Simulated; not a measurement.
# Co: substituted relatives, part 3 of 4

What happens to the structure of Co under Co → Ni; Co → Fe? Each swap replaces an element on all its sites; cell and atoms are relaxed again.

DFT PBE, scalar-relativistic, plane waves, PAW. The steps go on from the part before.

### 8 The relaxation (Fe)

input.yaml

```yaml
crystal:
  lattice:
    - [2.5704882176, 0.0, 0.0]
    - [-1.2852441088, 2.2261080965, 0.0]
    - [0.0, 0.0, 8.3495821101]
  atoms:
    - { symbol: Fe, position: [0.0, 0.0, 0.0], spin: 2.92 }
    - { symbol: Fe, position: [0.3333333333, 0.6666666667, 0.25], spin: 2.88 }
    - { symbol: Fe, position: [0.0, 0.0, 0.5], spin: 2.92 }
    - { symbol: Fe, position: [0.6666666667, 0.3333333333, 0.75], spin: 2.88 }
basis:
  ecutwfc: 420
kpoints:
  mp_grid: { grid: [18, 18, 6] }
hamiltonian:
  xc: pbe
scf:
  occupations: { method: gaussian, width: 0.1 }
output:
  forces: true
  stress: true
  eigenvalues: true
  populations: true
magnetization:
  spin_polarized: true
relax:
  adjacent_minimum: "off"
  f_tol: 0.01
  max_steps: 60
  cell: { stress_tol: 0.1 }
```

The run is started by

```console
$ dft run input.yaml --threads 1 --pin off --max-ram 2560MiB --backend cpu --events-out ev --progress --plain --runs-dir out
```

What it wrote:

```text
Warning: RAYON_NUM_THREADS=1 ignored (pool sized by the plan → 1); use --threads N
Engine: dft, x86_64-unknown-linux-gnu
Pseudopotentials: kind: paw
Pseudopotential: Fe, paw, valence charge 16, recommended cutoff 420 eV (normal), Fe.paw
Functional definition: PBE
  parameter kappa = 0.804
  parameter beta = 0.06672455060314922
  exchange = pbe_x(kappa = kappa, mu = beta*pi^2/3)
  correlation = pbe_c(beta = beta)
Crystal: 4 atoms, lattice volume = 47.778 Å³
Basis set: ecut = 420 eV, 957 PW (Γ), exchange–correlation on 36×36×120 points (8 copies of the dense FFT grid, shifted against one another)
Bands: 46, of which v1, the nominal top of the filled ones, is band 32 counted from 1 (31 counted from 0)
Symmetry: 24 space group operations
Space group: P63/mmc (ITA 194), of the structure as read, at distance tolerance 3.6e-5 Å
Magnetic group: BNS 194.263 (UNI 1493), of the structure as read, at distance tolerance 3.6e-5 Å
k-points: 148 of 1944
Non-local potential: Fe, projectors of the file, l = 0: 3, l = 1: 2, l = 2: 3, l = 3: 1
PAW form: soft (Blöchl's): semilocal exchange-correlation on the pseudo side does not see the compensation charge
PAW one-centre angular grid: Fe, 590 points (default); XC on 64 Gauss nodes
Initial density: superposition of atomic densities (chi_scale 0.1, normalization cell)
Starting moments: Σ|m| = 11.6 μB on 4 of 4 sites
Initial wavefunctions: pseudopotential atomic-orbital guess
Functional: x = pbe(κ = 0.804, μ = 0.2195149727645171), c = pbe(β = 0.06672455060314922)
SCF iter   1: F=—  HF=-17920.686549 eV  |F-HF|=—  |Δ(HF+E_count)|=         —  Δρ=6.78e-2 (↑4.42e-2 ↓6.78e-2)  dr2=3.79e0  dr2_m=1.52e-1  M=10.525 μB ∫|m|=10.671 μB  β_m=0.30  ethr=3.10e-3  ⟨swp⟩=5.3  Hψ=43280  notcnv=0  defer=276
Mixer restart at iter 1: flushing history
preconditioner: auto → Kerker (q_TF=auto, 2.865 Å⁻¹)  [metal: Δε(μ)=0.009 eV  Ē_g=8.461 eV  σ=0.100 eV  W_gap=0.05  n_scr=12 (ndim 8)  ℏωp=30.4 eV  f_vac=0.000  D(μ)=3.83/eV (n_scr^D=52)]
spin=Collinear: Kerker preconditioning applied to the charge; magnetization (m = ρ↑ − ρ↓) channel mixes plain (no charge-response kernel on spin).
SCF iter   2: F=—  HF=-17919.533041 eV  |F-HF|=—  |Δ(HF+E_count)|=    1.15e0  Δρ=3.52e-2 (↑9.80e-3 ↓3.52e-2)  dr2=4.58e-1  dr2_m=1.57e-1  M=10.615 μB ∫|m|=10.808 μB  β_m=0.38  ethr=3.10e-3  ⟨swp⟩=2.2  Hψ=20837  notcnv=0  defer=1331
SCF iter   3: F=—  HF=-17920.308242 eV  |F-HF|=—  |Δ(HF+E_count)|=   7.75e-1  Δρ=1.39e-2 (↑1.39e-2 ↓1.21e-2)  dr2=2.02e-2  dr2_m=6.18e-2  M=10.559 μB ∫|m|=10.828 μB  β_m=0.61  ethr=7.16e-4  ⟨swp⟩=2.0  Hψ=16490  notcnv=0  defer=1332
SCF iter   4: F=—  HF=-17921.082115 eV  |F-HF|=—  |Δ(HF+E_count)|=         —  Δρ=8.64e-3 (↑8.64e-3 ↓5.47e-3)  dr2=5.70e-2  dr2_m=3.76e-3  M=10.417 μB ∫|m|=10.762 μB  β_m=0.61  ethr=3.16e-5  ⟨swp⟩=2.2  Hψ=25537  notcnv=0  defer=1332
Mixer restart at iter 4: flushing history
SCF iter   5: F=—  HF=-17921.182736 eV  |F-HF|=—  |Δ(HF+E_count)|=   1.01e-1  Δρ=2.98e-3 (↑2.32e-3 ↓2.98e-3)  dr2=6.72e-3  dr2_m=1.25e-3  M=10.359 μB ∫|m|=10.724 μB  β_m=0.68  ethr=3.16e-5  ⟨swp⟩=2.0  Hψ=25164  notcnv=0  defer=1329
SCF iter   6: F=—  HF=-17921.203378 eV  |F-HF|=—  |Δ(HF+E_count)|=   2.06e-2  Δρ=2.84e-3 (↑2.77e-3 ↓2.84e-3)  dr2=1.19e-2  dr2_m=1.85e-4  M=10.340 μB ∫|m|=10.719 μB  β_m=0.79  ethr=1.05e-5  ⟨swp⟩=2.0  Hψ=19353  notcnv=0  defer=1327
SCF iter   7: F=—  HF=-17921.204052 eV  |F-HF|=—  |Δ(HF+E_count)|=   6.74e-4  Δρ=2.71e-3 (↑2.71e-3 ↓1.55e-3)  dr2=4.59e-3  dr2_m=1.67e-4  M=10.300 μB ∫|m|=10.692 μB  β_m=0.85  ethr=1.05e-5  ⟨swp⟩=2.0  Hψ=25886  notcnv=0  defer=1328
SCF iter   8: F=—  HF=-17921.205436 eV  |F-HF|=—  |Δ(HF+E_count)|=   1.38e-3  Δρ=9.35e-4 (↑9.35e-4 ↓4.64e-4)  dr2=4.57e-4  dr2_m=3.35e-5  M=10.309 μB ∫|m|=10.699 μB  β_m=0.93  ethr=7.18e-6  ⟨swp⟩=2.1  Hψ=18173  notcnv=0  defer=1327
SCF iter   9: F=—  HF=-17921.205907 eV  |F-HF|=—  |Δ(HF+E_count)|=   4.71e-4  Δρ=3.69e-4 (↑3.69e-4 ↓3.00e-4)  dr2=1.49e-4  dr2_m=2.48e-6  M=10.314 μB ∫|m|=10.703 μB  β_m=0.68  ethr=7.14e-7  ⟨swp⟩=2.1  Hψ=21615  notcnv=0  defer=1327
SCF iter  10: F=—  HF=-17921.205913 eV  |F-HF|=—  |Δ(HF+E_count)|=   6.79e-6  Δρ=1.36e-4 (↑1.01e-4 ↓1.36e-4)  dr2=2.16e-5  dr2_m=3.54e-7  M=10.315 μB ∫|m|=10.703 μB  β_m=0.84  ethr=2.33e-7  ⟨swp⟩=2.3  Hψ=17921  notcnv=0  defer=1327
SCF iter  11: F=—  HF=-17921.205915 eV  |F-HF|=—  |Δ(HF+E_count)|=   1.54e-6  Δρ=5.10e-5 (↑2.76e-5 ↓5.10e-5)  dr2=3.37e-6  dr2_m=7.94e-8  M=10.315 μB ∫|m|=10.704 μB  β_m=0.92  ethr=3.38e-8  ⟨swp⟩=2.0  Hψ=16823  notcnv=0  defer=1327
SCF iter  12: F=—  HF=-17921.205915 eV  |F-HF|=—  |Δ(HF+E_count)|=   1.37e-7  Δρ=1.51e-5 (↑4.59e-6 ↓1.51e-5)  dr2=9.32e-8  dr2_m=2.49e-8  M=10.315 μB ∫|m|=10.704 μB  β_m=0.96  ethr=5.27e-9  ⟨swp⟩=1.8  Hψ=16249  notcnv=0  defer=1327
SCF iter  13: F=—  HF=-17921.205915 eV  |F-HF|=—  |Δ(HF+E_count)|=   5.44e-8  Δρ=3.57e-6 (↑1.86e-6 ↓3.57e-6)  dr2=9.67e-9  dr2_m=6.52e-10  M=10.315 μB ∫|m|=10.704 μB  β_m=0.98  ethr=1.46e-10  ⟨swp⟩=2.0  Hψ=17069  notcnv=0  defer=1327
SCF iter  14: F=-17921.205915 eV  HF=-17921.205915 eV  |F-HF|=8.00e-11  |Δ(HF+E_count)|=   1.48e-9  Δρ=4.32e-7 (↑4.06e-7 ↓4.32e-7)  dr2=1.88e-10  dr2_m=3.35e-11  M=10.315 μB ∫|m|=10.704 μB  ethr=1.51e-11  ⟨swp⟩=6.7  Hψ=53753  notcnv=0
SCF 1 converged in 14 iterations: F = -17921.205915 eV  dr2 = 1.88e-10
relax step   1: F+E_penalty+E_count = -17921.20591481 eV  Δ(F+E_penalty+E_count) = +0.000e0 eV  max|allowed force component| = 1.133e-16 eV/Å  Δτ_max = 0.0000 Å  P = +1.364 GPa  Ω = 47.778 Å³  (14 SCF iters, dr2 threshold 1.00e-7 eV, accepted)
[... from here on, the SCF cycles and remarks between the steps are left out ...]
relax step   2: F+E_penalty+E_count = -17921.21171301 eV  Δ(F+E_penalty+E_count) = -5.798e-3 eV  max|allowed force component| = 7.401e-17 eV/Å  Δτ_max = 0.0000 Å  P = +0.525 GPa  Ω = 48.015 Å³  energy of the carried Pulay correction = -1.404e-4 eV  (8 SCF iters, dr2 threshold 4.00e-7 eV, accepted)
relax step   3: F+E_penalty+E_count = -17921.21950047 eV  Δ(F+E_penalty+E_count) = -7.787e-3 eV  max|allowed force component| = 5.840e-17 eV/Å  Δτ_max = 0.0000 Å  P = -2.489 GPa  Ω = 48.938 Å³  energy of the carried Pulay correction = -6.858e-4 eV  (9 SCF iters, dr2 threshold 4.00e-7 eV, accepted)
relax step   4: F+E_penalty+E_count = -17921.22895728 eV  Δ(F+E_penalty+E_count) = -9.457e-3 eV  max|allowed force component| = 8.327e-17 eV/Å  Δτ_max = 0.0000 Å  P = -0.484 GPa  Ω = 48.309 Å³  energy of the carried Pulay correction = -3.165e-4 eV  (8 SCF iters, dr2 threshold 4.00e-7 eV, accepted)
relax step   5: F+E_penalty+E_count = -17921.23222572 eV  Δ(F+E_penalty+E_count) = -3.268e-3 eV  max|allowed force component| = 4.048e-17 eV/Å  Δτ_max = 0.0000 Å  P = -0.168 GPa  Ω = 48.232 Å³  energy of the carried Pulay correction = -2.726e-4 eV  (9 SCF iters, dr2 threshold 4.00e-7 eV, accepted)
relax step   6: F+E_penalty+E_count = -17921.23228732 eV  Δ(F+E_penalty+E_count) = -6.160e-5 eV  max|allowed force component| = 3.990e-17 eV/Å  Δτ_max = 0.0000 Å  P = +0.004 GPa  Ω = 48.182 Å³  energy of the carried Pulay correction = -2.437e-4 eV  (7 SCF iters, dr2 threshold 1.47e-7 eV, accepted)
relax step   7: F+E_penalty+E_count = -17921.23301905 eV  Δ(F+E_penalty+E_count) = -7.317e-4 eV  max|allowed force component| = 4.742e-17 eV/Å  Δτ_max = 0.0000 Å  P = +0.052 GPa  Ω = 48.182 Å³  stress off target by 1.40e-1 GPa  SCF on the basis re-selected at this cell (its energy is not comparable with the rows above)  (11 SCF iters)
relax step   8: F+E_penalty+E_count = -17921.23302309 eV  Δ(F+E_penalty+E_count) = -4.048e-6 eV  max|allowed force component| = 5.667e-17 eV/Å  Δτ_max = 0.0000 Å  P = -0.001 GPa  Ω = 48.198 Å³  energy of the carried Pulay correction = -8.923e-6 eV  (6 SCF iters, dr2 threshold 4.91e-8 eV, accepted)
relax step   9: F+E_penalty+E_count = -17921.23302986 eV  Δ(F+E_penalty+E_count) = -6.771e-6 eV  max|allowed force component| = 5.262e-17 eV/Å  Δτ_max = 0.0000 Å  P = -0.001 GPa  Ω = 48.198 Å³  stress off target by 2.01e-3 GPa  SCF on the basis re-selected at this cell (its energy is not comparable with the rows above)  (5 SCF iters)
basis re-selected at this cell: Δ(F+E_penalty+E_count) = -6.771e-6 eV, ΔP = -0.000 GPa vs the last step (what re-selecting the basis moved, of the pressure what is left beyond the Pulay correction that the steps carried, after the strain that the cell walked since its last selection, with what the two solves' SCF thresholds leave and, on support functions, any second-order correction that the steps lacked; it is no measure of the basis error at this ecutwfc). This SCF's stress stands 2.01e-3 GPa from its target on what of the cell is left free (relax.cell.stress_tol is 1.00e-1 GPa) and its largest allowed force component is 5.26e-17 eV/Å (relax.f_tol is 1.00e-2 eV/Å): within both
SCF converged after 5 iterations
Magnetization: 10.3406 μB (37.1703 up, 26.8297 down)
Absolute magnetization: 10.7141 μB (∫|ρ↑−ρ↓|, with the PAW one-centre terms)
Spin contamination: 0.1637 ħ² per cell (⟨S²⟩ above its minimum at these occupations)
Per-site moments (μB) at R_I (Å): [(2.61405131388283, 1.045621028729324), (2.6167431955003773, 1.045621028729324), (2.614051313882828, 1.045621028729324), (2.616743195500377, 1.045621028729324)]
Free energy (F): -17921.233030 eV
Harris-Foulkes:  -17921.233030 eV  (|F-HF|=1.42e-10)
Internal energy: -17921.208312 eV  (E = F + TS)
E sigma→0 (E₀):  -17921.220671 eV
Entropy (-TS):   -0.024717 eV (-6.179 meV/atom)
Fermi energy:    17.464627 eV
--- Per-component energies (eV) ---
  E_band       = -915.628503
  E_kinetic    = 1395.316506
  E_local      = -8562.788123  (includes V_loc(G=0)·N_el)
  E_nonlocal   = 882.920536
  E_hartree    = 3587.728149
  E_xc         = -468.771555
  E_vxc        = -603.441076  (∫ρ·V_xc dr)
  E_paw        = -5470.178157  (= ΣΔE_a)
  E_vpaw       = -1203.095232  (= ΣTr[D̂ρ^β])
  E_aug_tail   = 0.003138  (compensation charges beyond the density's cutoff)
  E_ewald      = -9285.438807
  E_smearing   = -0.024717  (= −TS)
  E_closure    = -0.000000  (closes the sum)
  Σ components = -17921.233030   (vs F -17921.233030, Δ=0.00e0)
--- Forces (eV/Å), atoms counted from 1 ---
  atom   1  Fe    -0.00000000     0.00000000     0.00000000
  atom   2  Fe     0.00000000    -0.00000000     0.00000000
  atom   3  Fe    -0.00000000     0.00000000     0.00000000
  atom   4  Fe     0.00000000     0.00000000    -0.00000000
  max |Σ_I F_I| component: 9.25e-18 eV/Å
--- Stress (GPa, compression-positive) ---
       -0.002013       0.000000      -0.000000
        0.000000      -0.002013       0.000000
       -0.000000       0.000000       0.001578
  P = ⅓ Tr σ = -0.0008 GPa (-0.008 kbar)
--- Band table (eV; the first three rows and the last of 296) ---
  k-point 0 ↑: bands = ["-70.7997", "-70.7794", "-70.7730", "-70.7527", "-36.9542", "-36.8252", "-36.7906", "-36.6788", "-36.6788", "-36.6701", "-36.6701", "-36.6595", "-36.6424", "-36.6424", "-36.6336", "-36.6336", "8.9868", "10.9406", "10.9659", "12.5540", "14.6158", "14.6712", "14.8888", "14.9902", "14.9902", "15.0398", "15.0398", "15.2278", "15.2278", "15.2813", "15.2813", "15.9053", "15.9053", "16.2600", "16.2600", "16.4236", "16.4236", "16.7725", "16.8080", "16.8080", "22.8360", "30.2109", "30.2302", "38.1073", "38.2562", "39.3984"]
[... 3 lines left out ...]
--- Relaxed structure (7 steps of the walk, 7 accepted, 2 SCFs on fresh bases) ---
  F+E_penalty+E_count = -17921.23302986 eV   max|allowed force component| = 5.262e-17 eV/Å   (the final SCF, on the basis selected at the relaxed cell)
  cell:  # Å, volume = 48.1985 Å³
    - [2.5348388575256338, 0.0, 0.0]
    - [-1.2674194287628169, 2.195234845117122, 0.0]
    - [0.0, 0.0, 8.661673420305254]
  atoms:
    - { symbol: Fe, position: [-5.192695266826712e-35, -7.029389463387919e-35, 2.402727464619596e-37] }
    - { symbol: Fe, position: [0.3333333333333333, 0.6666666666666666, 0.25000000000000006] }
    - { symbol: Fe, position: [-1.3821458639526635e-36, -8.471315507159797e-35, 0.5000000000000001] }
    - { symbol: Fe, position: [0.6666666666666665, 0.3333333333333333, 0.75] }
--- Löwdin populations: 4 sites ---
  site symbol       q [e]    m [muB]
     0     Fe     15.7812     2.6514
     1     Fe     15.7806     2.6532
     2     Fe     15.7812     2.6514
     3     Fe     15.7806     2.6532
  spilling = 0.013694 (of n_electrons = 64.000000)
```

Run time: 4.4 min. Hardware: 1 thread of Intel Xeon Platinum 8488C (Sapphire Rapids), shared host; peak memory 0.79 GiB.

Step by step:

```csv
step,E - E(step 1) (eV/cell),largest force component (eV/Å),pressure (GPa),volume (Å³)
1,0.0000,0.0000,1.36,47.78
2,-0.0058,0.0000,0.52,48.01
3,-0.0136,0.0000,-2.49,48.94
4,-0.0230,0.0000,-0.48,48.31
5,-0.0263,0.0000,-0.17,48.23
6,-0.0264,0.0000,0.00,48.18
7,-0.0271,0.0000,0.05,48.18
8,-0.0271,0.0000,0.00,48.20
9,-0.0271,0.0000,0.00,48.20
```

Step 1 is the start. Steps 7, 9 each repeat the geometry before them on a plane-wave basis chosen anew, so the energy can jump there without any move.

|  | before | after | change |
| --- | --- | --- | --- |
| a (Å) | 2.570 | 2.535 | -1.4 % |
| b (Å) | 2.570 | 2.535 | -1.4 % |
| c (Å) | 8.350 | 8.662 | +3.7 % |
| volume (Å³/atom) | 11.94 | 12.05 | +0.9 % |
| shortest distance (Å) | 2.561 | 2.535 | -1.0 % |
| space group (0.01 Å) | P6_3/mmc | P6_3/mmc | same |

Forces and stress were held to the start's 24 operations: a distortion of lower symmetry was not tested.

By site:

```tsv
atom	moment in the atom's sphere (μB)	Löwdin electrons
Fe1	2.61	15.78
Fe2	2.62	15.78
Fe3	2.61	15.78
Fe4	2.62	15.78
```

The Löwdin counts miss 0.88 of the 64 electrons, which the atomic orbitals do not span, so they are no charges.

(Part 3 of 4 ends here.)
